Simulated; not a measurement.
# Te3MoF: what a guessed cell relaxes into, part 3 of 3

Aim: relax a trial structure of Te3MoF and see where it ends.

DFT PBE, scalar-relativistic, plane waves, PAW. The steps go on from the part before.

## Step 5: Relaxation repeated from the relaxed cell

input.yaml

```yaml
crystal:
  lattice:
    - [4.9856680511, 0.0, 0.0]
    - [0.0, 4.9856680511, 0.0]
    - [0.0, 0.0, 4.9856680511]
  atoms:
    - { symbol: Te, position: [0.0, 0.0, 0.5] }
    - { symbol: Te, position: [0.0, 0.5, 0.0] }
    - { symbol: Te, position: [0.5, 0.0, 0.0] }
    - { symbol: Mo, position: [0.5, 0.5, 0.5], spin: 4.0 }
    - { symbol: F, position: [0.0, 0.0, 0.0] }
basis:
  ecutwfc: 420
kpoints:
  mp_grid: { grid: [8, 8, 8] }
hamiltonian:
  xc: pbe
scf:
  occupations: { method: gaussian, width: 0.1 }
output:
  forces: true
  stress: true
  eigenvalues: true
  populations: true
  write_density: true
  write_potential: true
  elf: true
  volumetric_format: npy
magnetization:
  spin_polarized: true
relax:
  adjacent_minimum: "off"
  f_tol: 0.01
  max_steps: 80
  cell: { stress_tol: 0.05 }
```

The run is started by

```sh
$ dft run input.yaml --threads 1 --pin off --max-ram 2560MiB --backend cpu --events-out ev --progress --plain --runs-dir out
```

Log:

```text
Warning: RAYON_NUM_THREADS=1 ignored (pool sized by the plan → 1); use --threads N
Engine: dft, aarch64-unknown-linux-gnu
Pseudopotentials: kind: paw
Pseudopotential: Te, paw, valence charge 16, recommended cutoff 420 eV (normal), Te.paw
Pseudopotential: Mo, paw, valence charge 14, recommended cutoff 420 eV (normal), Mo.paw
Pseudopotential: F, paw, valence charge 7, recommended cutoff 420 eV (normal), F.paw
Functional definition: PBE
  parameter kappa = 0.804
  parameter beta = 0.06672455060314922
  exchange = pbe_x(kappa = kappa, mu = beta*pi^2/3)
  correlation = pbe_c(beta = beta)
Crystal: 5 atoms, lattice volume = 123.928 Å³
Basis set: ecut = 420 eV, 2469 PW (Γ), exchange–correlation on 72×72×72 points (8 copies of the dense FFT grid, shifted against one another)
Bands: 44, of which v1, the nominal top of the filled ones, is band 35 counted from 1 (34 counted from 0)
Symmetry: 48 space group operations
Space group: Pm-3m (ITA 221), of the structure as read, at distance tolerance 5.0e-5 Å
Magnetic group: BNS 221.92 (UNI 1594), of the structure as read, at distance tolerance 5.0e-5 Å
k-points: 35 of 512
Non-local potential: Te, projectors of the file, l = 0: 2, l = 1: 2, l = 2: 2, l = 3: 2
Non-local potential: Mo, projectors of the file, l = 0: 3, l = 1: 2, l = 2: 2, l = 3: 1
Non-local potential: F, projectors of the file, l = 0: 2, l = 1: 2, l = 2: 1
PAW form: soft (Blöchl's): semilocal exchange-correlation on the pseudo side does not see the compensation charge
PAW one-centre angular grid: Te, 590 points (default); XC on 64 Gauss nodes
PAW one-centre angular grid: Mo, 590 points (default); XC on 64 Gauss nodes
PAW one-centre angular grid: F, 110 points (default); XC on 64 Gauss nodes
Initial density: superposition of atomic densities (chi_scale 0.1, normalization cell, long waves kept (reshape's long-wave potential 0.20 eV rms))
Starting moments: Σ|m| = 4 μB on 1 of 5 sites
Initial wavefunctions: pseudopotential atomic-orbital guess
Functional: x = pbe(κ = 0.804, μ = 0.2195149727645171), c = pbe(β = 0.06672455060314922)
SCF iter   1: F=—  HF=-26712.305933 eV  |F-HF|=—  |Δ(HF+E_count)|=         —  Δρ=1.46e-1 (↑1.46e-1 ↓1.43e-1)  dr2=1.30e2  dr2_m=1.89e-2  M=4.319 μB ∫|m|=4.411 μB  β_m=0.30  ethr=3.10e-3  ⟨swp⟩=8.1  Hψ=12772  notcnv=0  defer=3
Mixer restart at iter 1: flushing history
preconditioner: auto → Kerker (q_TF=auto, 2.475 Å⁻¹)  [metal: Δε(μ)=0.002 eV  Ē_g=7.467 eV  σ=0.100 eV  W_gap=0.01  n_scr=26 (ndim 8)  ℏωp=18.0 eV  f_vac=0.000  D(μ)=4.54/eV (n_scr^D=32)]
spin=Collinear: Kerker preconditioning applied to the charge; magnetization (m = ρ↑ − ρ↓) channel mixes plain (no charge-response kernel on spin).
SCF iter   2: F=—  HF=-26699.488526 eV  |F-HF|=—  |Δ(HF+E_count)|=    1.28e1  Δρ=3.43e-2 (↑3.39e-2 ↓3.43e-2)  dr2=3.85e0  dr2_m=8.39e-3  M=3.730 μB ∫|m|=4.193 μB  β_m=0.29  ethr=3.10e-3  ⟨swp⟩=4.0  Hψ=7377  notcnv=0  defer=164
SCF iter   3: F=—  HF=-26698.986565 eV  |F-HF|=—  |Δ(HF+E_count)|=   5.02e-1  Δρ=1.90e-2 (↑1.80e-2 ↓1.90e-2)  dr2=2.14e0  dr2_m=5.19e-3  M=3.697 μB ∫|m|=4.234 μB  β_m=0.64  ethr=3.10e-3  ⟨swp⟩=2.1  Hψ=5088  notcnv=0  defer=158
SCF iter   4: F=—  HF=-26698.481578 eV  |F-HF|=—  |Δ(HF+E_count)|=   5.05e-1  Δρ=1.16e-2 (↑1.14e-2 ↓1.16e-2)  dr2=1.12e0  dr2_m=1.04e-3  M=3.607 μB ∫|m|=4.353 μB  β_m=0.74  ethr=3.10e-3  ⟨swp⟩=2.0  Hψ=4822  notcnv=0  defer=171
SCF iter   5: F=—  HF=-26698.272908 eV  |F-HF|=—  |Δ(HF+E_count)|=   2.09e-1  Δρ=5.04e-3 (↑4.47e-3 ↓5.04e-3)  dr2=1.73e-1  dr2_m=1.00e-3  M=3.625 μB ∫|m|=4.373 μB  β_m=0.87  ethr=1.63e-3  ⟨swp⟩=2.1  Hψ=3972  notcnv=0  defer=177
SCF iter   6: F=—  HF=-26698.251333 eV  |F-HF|=—  |Δ(HF+E_count)|=         —  Δρ=1.20e-3 (↑1.20e-3 ↓1.04e-3)  dr2=9.30e-3  dr2_m=3.01e-4  M=3.715 μB ∫|m|=4.386 μB  β_m=0.87  ethr=2.50e-4  ⟨swp⟩=2.1  Hψ=4129  notcnv=0  defer=168
Mixer restart at iter 6: flushing history
SCF iter   7: F=—  HF=-26698.251311 eV  |F-HF|=—  |Δ(HF+E_count)|=   2.19e-5  Δρ=1.48e-3 (↑1.48e-3 ↓1.19e-3)  dr2=4.47e-3  dr2_m=5.42e-5  M=3.727 μB ∫|m|=4.387 μB  β_m=0.75  ethr=1.35e-5  ⟨swp⟩=2.2  Hψ=4476  notcnv=0  defer=163
SCF iter   8: F=—  HF=-26698.250518 eV  |F-HF|=—  |Δ(HF+E_count)|=   7.92e-4  Δρ=4.46e-4 (↑4.20e-4 ↓4.46e-4)  dr2=1.44e-3  dr2_m=5.70e-6  M=3.724 μB ∫|m|=4.386 μB  β_m=0.73  ethr=6.48e-6  ⟨swp⟩=2.0  Hψ=3996  notcnv=0  defer=163
[... 5 lines left out ...]
SCF iter  14: F=—  HF=-26698.250427 eV  |F-HF|=—  |Δ(HF+E_count)|=   2.83e-7  Δρ=1.18e-6 (↑1.18e-6 ↓8.76e-7)  dr2=1.03e-8  dr2_m=2.22e-10  M=3.723 μB ∫|m|=4.383 μB  β_m=0.99  ethr=3.12e-10  ⟨swp⟩=2.0  Hψ=4969  notcnv=0  defer=163
SCF iter  15: F=-26698.250427 eV  HF=-26698.250427 eV  |F-HF|=2.61e-8  |Δ(HF+E_count)|=   6.22e-9  Δρ=2.22e-6 (↑2.22e-6 ↓7.28e-7)  dr2=2.85e-8  dr2_m=8.42e-10  M=3.723 μB ∫|m|=4.383 μB  ethr=1.49e-11  ⟨swp⟩=13.8  Hψ=20064  notcnv=0
SCF 1 converged in 15 iterations: F = -26698.250427 eV  dr2 = 2.85e-8
relax step   1: F+E_penalty+E_count = -26698.25042741 eV  Δ(F+E_penalty+E_count) = +0.000e0 eV  max|allowed force component| = 3.124e-29 eV/Å  Δτ_max = 0.0000 Å  P = -0.003 GPa  Ω = 123.928 Å³  (15 SCF iters, dr2 threshold 1.00e-7 eV, accepted)
Initial density: handed on by an earlier stage of this run
Starting moments: Σ|m| = 4 μB on 1 of 5 sites; this step starts from the density that it was given
Initial wavefunctions: pseudopotential atomic-orbital guess (no wavefunctions were taken with the density)
iter 1 solved again at ethr=7.54e-8 eV; its pass at ethr=3.10e-3 eV (dr2=5.20e-5 eV) is discarded
SCF iter   1: F=—  HF=-26698.250427 eV  |F-HF|=—  |Δ(HF+E_count)|=         —  Δρ=7.15e-7 (↑7.15e-7 ↓4.64e-7)  dr2=2.27e-9  dr2_m=8.82e-11  M=3.723 μB ∫|m|=4.383 μB  β_m=0.65  ethr=7.54e-8  ⟨swp⟩=4.0  Hψ=21290  notcnv=0
eigensolver tolerance schedule: the retry pair's looser diagonalisation over-reported the residual by 22960.63 of it (diagonalisation noise at 1.27 of the residual, at the tolerance the schedule requests for it); recorded, not acted on — ethr = c·dr2/N_el stays at c = 1.0e-1
preconditioner: auto → Kerker (q_TF=auto, 1.993 Å⁻¹)  [metal: Δε(μ)=0.007 eV  Ē_g=7.902 eV  σ=0.100 eV  W_gap=0.04  n_scr=18 (ndim 8)  ℏωp=18.0 eV  f_vac=0.000  D(μ)=5.39/eV (n_scr^D=32)]
spin=Collinear: Kerker preconditioning applied to the charge; magnetization (m = ρ↑ − ρ↓) channel mixes plain (no charge-response kernel on spin).
SCF iter   2: F=—  HF=-26698.250427 eV  |F-HF|=—  |Δ(HF+E_count)|=   3.63e-7  Δρ=4.77e-7 (↑4.77e-7 ↓4.53e-7)  dr2=1.35e-9  dr2_m=7.47e-12  M=3.723 μB ∫|m|=4.383 μB  β_m=0.48  ethr=3.29e-12  ⟨swp⟩=3.7  Hψ=7979  notcnv=0
SCF iter   3: F=—  HF=-26698.250427 eV  |F-HF|=—  |Δ(HF+E_count)|=    0.00e0  Δρ=2.41e-7 (↑2.41e-7 ↓1.98e-7)  dr2=4.81e-10  dr2_m=4.52e-12  M=3.723 μB ∫|m|=4.383 μB  β_m=0.62  ethr=1.96e-12  ⟨swp⟩=2.0  Hψ=3782  notcnv=0
SCF iter   4: F=—  HF=-26698.250427 eV  |F-HF|=—  |Δ(HF+E_count)|=  8.37e-11  Δρ=1.60e-7 (↑1.60e-7 ↓1.33e-7)  dr2=1.80e-10  dr2_m=1.21e-12  M=3.723 μB ∫|m|=4.383 μB  β_m=0.56  ethr=1.00e-12  ⟨swp⟩=2.3  Hψ=4384  notcnv=0
SCF iter   5: F=—  HF=-26698.250427 eV  |F-HF|=—  |Δ(HF+E_count)|=  3.27e-11  Δρ=6.92e-8 (↑4.69e-8 ↓6.92e-8)  dr2=1.18e-11  dr2_m=8.58e-13  M=3.723 μB ∫|m|=4.383 μB  β_m=0.78  ethr=1.00e-12  ⟨swp⟩=1.5  Hψ=3278  notcnv=0
SCF iter   6: F=—  HF=-26698.250427 eV  |F-HF|=—  |Δ(HF+E_count)|=  3.64e-12  Δρ=2.23e-8 (↑2.23e-8 ↓1.34e-8)  dr2=1.21e-12  dr2_m=1.56e-13  M=3.723 μB ∫|m|=4.383 μB  β_m=0.89  ethr=1.00e-12  ⟨swp⟩=1.0  Hψ=3080  notcnv=0
SCF iter   7: F=-26698.250427 eV  HF=-26698.250427 eV  |F-HF|=2.18e-11  |Δ(HF+E_count)|=  1.46e-11  Δρ=6.12e-8 (↑6.12e-8 ↓1.73e-8)  dr2=1.93e-11  dr2_m=7.16e-13  M=3.723 μB ∫|m|=4.383 μB  ethr=1.00e-12  ⟨swp⟩=4.9  Hψ=11700  notcnv=0
SCF 2 converged in 7 iterations: F = -26698.250427 eV  dr2 = 1.93e-11
relax step   2: F+E_penalty+E_count = -26698.25042743 eV  Δ(F+E_penalty+E_count) = -2.256e-8 eV  max|allowed force component| = 7.810e-29 eV/Å  Δτ_max = 0.0000 Å  P = -0.003 GPa  Ω = 123.928 Å³  stress off target by 3.31e-3 GPa  SCF on the basis re-selected at this cell (its energy is not comparable with the rows above)  (7 SCF iters)
basis re-selected at this cell: Δ(F+E_penalty+E_count) = -2.256e-8 eV, ΔP = -0.000 GPa vs the last step (what re-selecting the basis moved, of the pressure what is left beyond the Pulay correction that the steps carried, after the strain that the cell walked since its last selection, with what the two solves' SCF thresholds leave and, on support functions, any second-order correction that the steps lacked; it is no measure of the basis error at this ecutwfc). This SCF's stress stands 3.31e-3 GPa from its target on what of the cell is left free (relax.cell.stress_tol is 5.00e-2 GPa) and its largest allowed force component is 7.81e-29 eV/Å (relax.f_tol is 1.00e-2 eV/Å): within both
SCF converged after 7 iterations
Magnetization: 3.7226 μB (36.3613 up, 32.6387 down)
Absolute magnetization: 4.3879 μB (∫|ρ↑−ρ↓|, with the PAW one-centre terms)
Spin contamination: 0.3419 ħ² per cell (⟨S²⟩ above its minimum at these occupations)
Per-site moments (μB) at R_I (Å): [(-0.051056275283325674, 1.0282940355393753), (-0.05105627528332587, 1.0282940355393753), (-0.051056275283325916, 1.0282940355393753), (3.63863713961762, 1.4542273711671456), (0.008179836781891917, 1.0282940355393753)]
Free energy (F): -26698.250427 eV
Harris-Foulkes:  -26698.250427 eV  (|F-HF|=2.18e-11)
Internal energy: -26698.223480 eV  (E = F + TS)
E sigma→0 (E₀):  -26698.236954 eV
Entropy (-TS):   -0.026947 eV (-5.389 meV/atom)
Fermi energy:    10.874385 eV
--- Per-component energies (eV) ---
  E_band       = -916.599164
  E_kinetic    = 1185.045075
  E_local      = -5113.513987  (includes V_loc(G=0)·N_el)
  E_nonlocal   = -710.401603
  E_hartree    = 2854.490731
  E_xc         = -631.895615
  E_vxc        = -637.767639  (∫ρ·V_xc dr)
  E_paw        = -17388.533705  (= ΣΔE_a)
  E_vpaw       = -1348.944109  (= ΣTr[D̂ρ^β])
  E_aug_tail   = 0.001666  (compensation charges beyond the density's cutoff)
  E_ewald      = -6893.416043
  E_smearing   = -0.026947  (= −TS)
  E_closure    = -0.000000  (closes the sum)
  Σ components = -26698.250427   (vs F -26698.250427, Δ=0.00e0)
--- Forces (eV/Å), atoms counted from 1 ---
  atom   1  Te     0.00000000     0.00000000     0.00000000
  atom   2  Te     0.00000000    -0.00000000    -0.00000000
  atom   3  Te     0.00000000    -0.00000000     0.00000000
  atom   4  Mo     0.00000000     0.00000000     0.00000000
  atom   5  F     -0.00000000    -0.00000000     0.00000000
  max |Σ_I F_I| component: 1.25e-28 eV/Å
--- Stress (GPa, compression-positive) ---
       -0.003311      -0.000000      -0.000000
        0.000000      -0.003311       0.000000
        0.000000       0.000000      -0.003311
  P = ⅓ Tr σ = -0.0033 GPa (-0.033 kbar)
--- Band table (eV; the first three rows and the last of 70) ---
  k-point 0 ↑: bands = ["-51.1857", "-26.9606", "-26.9377", "-26.9377", "-26.8846", "-26.8846", "-26.8846", "-26.8558", "-26.8558", "-26.8558", "-26.6537", "-26.6537", "-26.6491", "-26.6491", "-26.6491", "-26.6390", "-25.3799", "-25.3799", "-25.3799", "-14.5817", "-1.8210", "0.4319", "0.4319", "2.5209", "2.5209", "2.5209", "7.7917", "7.7917", "7.7917", "9.2371", "9.2371", "9.2419", "9.2419", "9.2419", "9.6982", "9.6982", "9.6982", "10.5790", "12.6661", "12.6661", "12.6661", "16.1575", "16.1575", "16.1575"]
  k-point 1 ↑: bands = ["-51.1857", "-26.9598", "-26.9383", "-26.9376", "-26.8846", "-26.8835", "-26.8835", "-26.8569", "-26.8569", "-26.8558", "-26.6536", "-26.6532", "-26.6492", "-26.6492", "-26.6491", "-26.6395", "-25.3800", "-25.3798", "-25.3798", "-14.5820", "-1.7847", "0.1508", "0.4458", "2.5362", "2.5362", "2.9192", "7.5975", "7.7712", "7.7712", "8.7106", "8.9567", "8.9567", "9.2486", "9.2813", "10.0331", "10.0331", "10.2092", "10.8783", "12.3390", "12.5205", "12.5205", "16.1284", "16.3596", "16.5234"]
  k-point 2 ↑: bands = ["-51.1857", "-26.9575", "-26.9400", "-26.9376", "-26.8845", "-26.8804", "-26.8804", "-26.8600", "-26.8600", "-26.8558", "-26.6536", "-26.6518", "-26.6493", "-26.6493", "-26.6491", "-26.6408", "-25.3802", "-25.3797", "-25.3797", "-14.5826", "-1.6757", "-0.3585", "0.4800", "2.5737", "2.5737", "3.7225", "7.2821", "7.7263", "7.7263", "8.1145", "8.6024", "8.6024", "9.2648", "9.3930", "10.4887", "10.4887", "10.7563", "10.9253", "12.1856", "12.3005", "12.3005", "15.7659", "16.0565", "16.8066"]
  k-point 34 ↓: bands = ["-49.0076", "-26.9482", "-26.9482", "-26.9482", "-26.8812", "-26.8812", "-26.8812", "-26.8769", "-26.8769", "-26.8769", "-26.6750", "-26.6705", "-26.6705", "-26.6705", "-26.6672", "-26.6672", "-22.9528", "-22.9528", "-22.9528", "-14.5732", "-1.0926", "-1.0926", "-1.0926", "4.8279", "4.8279", "4.8279", "5.9518", "5.9518", "5.9518", "6.5888", "10.8884", "11.2370", "11.2370", "11.7854", "11.7854", "11.7854", "12.1006", "12.1006", "12.1006", "12.1860", "12.1860", "18.8457", "18.8457", "18.8457"]
--- Relaxed structure (1 steps of the walk, 1 accepted, 1 SCFs on fresh bases) ---
  F+E_penalty+E_count = -26698.25042743 eV   max|allowed force component| = 7.810e-29 eV/Å   (the final SCF, on the basis selected at the relaxed cell)
  cell:  # Å, volume = 123.9282 Å³
    - [4.9856680511, 0.0, 0.0]
    - [0.0, 4.9856680511, 0.0]
    - [0.0, 0.0, 4.9856680511]
  atoms:
    - { symbol: Te, position: [0.0, 0.0, 0.5] }
    - { symbol: Te, position: [0.0, 0.5, 0.0] }
    - { symbol: Te, position: [0.5, 0.0, 0.0] }
    - { symbol: Mo, position: [0.5, 0.5, 0.5] }
    - { symbol: F, position: [0.0, 0.0, 0.0] }
--- Löwdin populations: 5 sites ---
  site symbol       q [e]    m [muB]
     0     Te     15.8836    -0.1216
     1     Te     15.8836    -0.1216
     2     Te     15.8836    -0.1216
     3     Mo     13.5891     4.0221
     4      F      7.5032     0.0057
  spilling = 0.003721 (of n_electrons = 69.000000)
```

Wall time 55 s (1 thread of Arm Neoverse V2, shared host); peak memory 0.59 GiB.

Step by step:

```
step  energy from step 1 (eV/cell)  largest force component (eV/Å)  pressure (GPa)  volume (Å³)
   1                        0.0000                          0.0000            0.00       123.93
   2                        0.0000                          0.0000            0.00       123.93
```

Step 1 is the start. Step 2 repeats the geometry before it on a plane-wave basis chosen anew for that cell, so its energy need not be comparable with the rows above.

|  | before | after | change |
| --- | --- | --- | --- |
| a (Å) | 4.986 | 4.986 | 0.0 % |
| b (Å) | 4.986 | 4.986 | 0.0 % |
| c (Å) | 4.986 | 4.986 | 0.0 % |
| volume (Å³/atom) | 24.79 | 24.79 | 0.0 % |
| shortest distance (Å) | 2.493 | 2.493 | 0.0 % |
| space group (0.01 Å) | Pm-3m | Pm-3m | same |

The run keeps the 48 symmetry operations of the start, so it could not have lowered the symmetry.

Per atom:

| atom | moment in the atom's sphere (μB) | Löwdin electrons |
| --- | --- | --- |
| Te1 | -0.05 | 15.88 |
| Te2 | -0.05 | 15.88 |
| Te3 | -0.05 | 15.88 |
| Mo4 | 3.64 | 13.59 |
| F5 | 0.01 | 7.50 |

The Löwdin counts miss 0.26 of the 69 electrons, which the atomic orbitals do not span, so they are no charges.

Density in a lattice plane of the grid's cell (edges 4.99 and 4.99 Å, at 0.000 of the third edge), which holds Te and F.

Values in e/Å³, 12 rows by 12 columns:
```
 5.68  2.25  0.40  0.25  0.72  4.30  8.62  4.30  0.72  0.25  0.40  2.25
 0.65  0.40  0.16  0.16  0.35  0.73  1.09  0.73  0.35  0.16  0.16  0.40
 0.31  0.25  0.16  0.13  0.17  0.26  0.31  0.26  0.17  0.13  0.16  0.25
 1.18  0.72  0.35  0.17  0.11  0.10  0.11  0.10  0.11  0.17  0.35  0.72
 8.95  4.30  0.73  0.26  0.10  0.06  0.05  0.06  0.10  0.26  0.73  4.30
16.88  8.62  1.09  0.31  0.11  0.05  0.04  0.05  0.11  0.31  1.09  8.62
 8.95  4.30  0.73  0.26  0.10  0.06  0.05  0.06  0.10  0.26  0.73  4.30
 1.18  0.72  0.35  0.17  0.11  0.10  0.11  0.10  0.11  0.17  0.35  0.72
 0.31  0.25  0.16  0.13  0.17  0.26  0.31  0.26  0.17  0.13  0.16  0.25
 0.65  0.40  0.16  0.16  0.35  0.73  1.09  0.73  0.35  0.16  0.16  0.40
 5.68  2.25  0.40  0.25  0.72  4.30  8.62  4.30  0.72  0.25  0.40  2.25
14.10  5.68  0.65  0.31  1.18  8.95 16.88  8.95  1.18  0.31  0.65  5.68
```
Columns run along the first of these edges and rows up along the second, over one cell in 12 and 12 even steps from the bottom left corner. Atoms in the plane (fractional): Te at (0.00, 0.50), Te at (0.50, 0.00), F at (0.00, 0.00).

ELF in the same plane.

Ten even steps from ' ' (0.01) to '@' (0.79):
```
##@@@@@@++::::==++--..      ..--++==::::++@@@@@@
@@@@@@##--..::==++++--::..::--++++==::..--##@@@@
%%##++--....::==******++++++******==::....--++##
::::........::==**##############**==::........::
::::::::::::::--==**####%%####**==--::::::::::::
======++++==--::--==++******++==--::--==++++====
====++++****++--::::::------::::::--++****++++==
....--++**####++--..............--++####**++--..
    ..==**####**==..          ..==**####**==..  
::    --**##%%##==::          ::==##%%##**--    
    ..==**####**==..          ..==**####**==..  
....--++**####++--..............--++####**++--..
====++++****++--::::::------::::::--++****++++==
======++++==--::--==++******++==--::--==++++====
::::::::::::::--==**####%%####**==--::::::::::::
::::........::==**##############**==::........::
%%##++--....::==******++++++******==::....--++##
@@@@@@##--..::==++++--::..::--++++==::..--##@@@@
##@@@@@@++::::==++--..      ..--++==::::++@@@@@@
++##@@@@**::::====--....::....--====::::**@@@@##
```
Columns run along the first of these edges and rows up along the second, over one cell in 24 and 20 even steps from the bottom left corner. Atoms in the plane (fractional): Te at (0.00, 0.50), Te at (0.50, 0.00), F at (0.00, 0.00).

Both are smooth fields of the valence electrons: close to the nuclei they are not physical.

Spin density (up less down) in a lattice plane of the grid's cell (edges 4.99 and 4.99 Å, at 0.000 of the third edge), which holds Te and F.

Values in e/Å³, 12 rows by 12 columns:
```
 0.01  0.00  0.00  0.00  0.00  0.00  0.00  0.00  0.00  0.00  0.00  0.00
 0.00  0.00  0.00  0.00 -0.01 -0.01 -0.02 -0.01 -0.01  0.00  0.00  0.00
 0.00  0.00  0.00  0.00  0.00 -0.01 -0.01 -0.01  0.00  0.00  0.00  0.00
 0.01  0.00 -0.01  0.00  0.00  0.00  0.00  0.00  0.00  0.00 -0.01  0.00
 0.00  0.00 -0.01 -0.01  0.00  0.00  0.00  0.00  0.00 -0.01 -0.01  0.00
-0.01  0.00 -0.02 -0.01  0.00  0.00  0.00  0.00  0.00 -0.01 -0.02  0.00
 0.00  0.00 -0.01 -0.01  0.00  0.00  0.00  0.00  0.00 -0.01 -0.01  0.00
 0.01  0.00 -0.01  0.00  0.00  0.00  0.00  0.00  0.00  0.00 -0.01  0.00
 0.00  0.00  0.00  0.00  0.00 -0.01 -0.01 -0.01  0.00  0.00  0.00  0.00
 0.00  0.00  0.00  0.00 -0.01 -0.01 -0.02 -0.01 -0.01  0.00  0.00  0.00
 0.01  0.00  0.00  0.00  0.00  0.00  0.00  0.00  0.00  0.00  0.00  0.00
 0.03  0.01  0.00  0.00  0.01  0.00 -0.01  0.00  0.01  0.00  0.00  0.01
```
Columns run along the first of these edges and rows up along the second, over one cell in 12 and 12 even steps from the bottom left corner. Atoms in the plane (fractional): Te at (0.00, 0.50), Te at (0.50, 0.00), F at (0.00, 0.00).

Outside the cores ELF peaks at 0.80 in the shell around F, 0.5 Å from F; 0.68 beside Te, off the lines to its neighbours, 1.3 Å from Te.

## Step 6: Outcome

The summary covers parts 1 to 3. Changes of volume or cell count from the first structure of part 1.

```
                                                              quantity                                                                      value
                                symmetry at the end (tolerance 0.05 Å)                                                space group Pm-3m (No. 221)
                                                     conventional cell  a = 4.986 Å, b = 4.986 Å, c = 4.986 Å, α = 90.00°, β = 90.00°, γ = 90.00°
                                                                volume                                                              24.79 Å³/atom
energy over the elements (uncorrected; H, N, O, F and Cl as molecules)                                                              +0.65 eV/atom
                                                       gap on the mesh                                                               none (metal)
                                                          total moment                                                               3.72 μB/cell
```

In words: The space group Pm-3m (No. 221) is kept, and the volume per atom shrinks by 6.5 % from the first guess. The formation energy is positive, so the separate elements lie lower. No finished test with a distortion of lower symmetry is shown, so the end may be a saddle point. Spin-orbit coupling is left out for Te. Other magnetic orders were not searched.
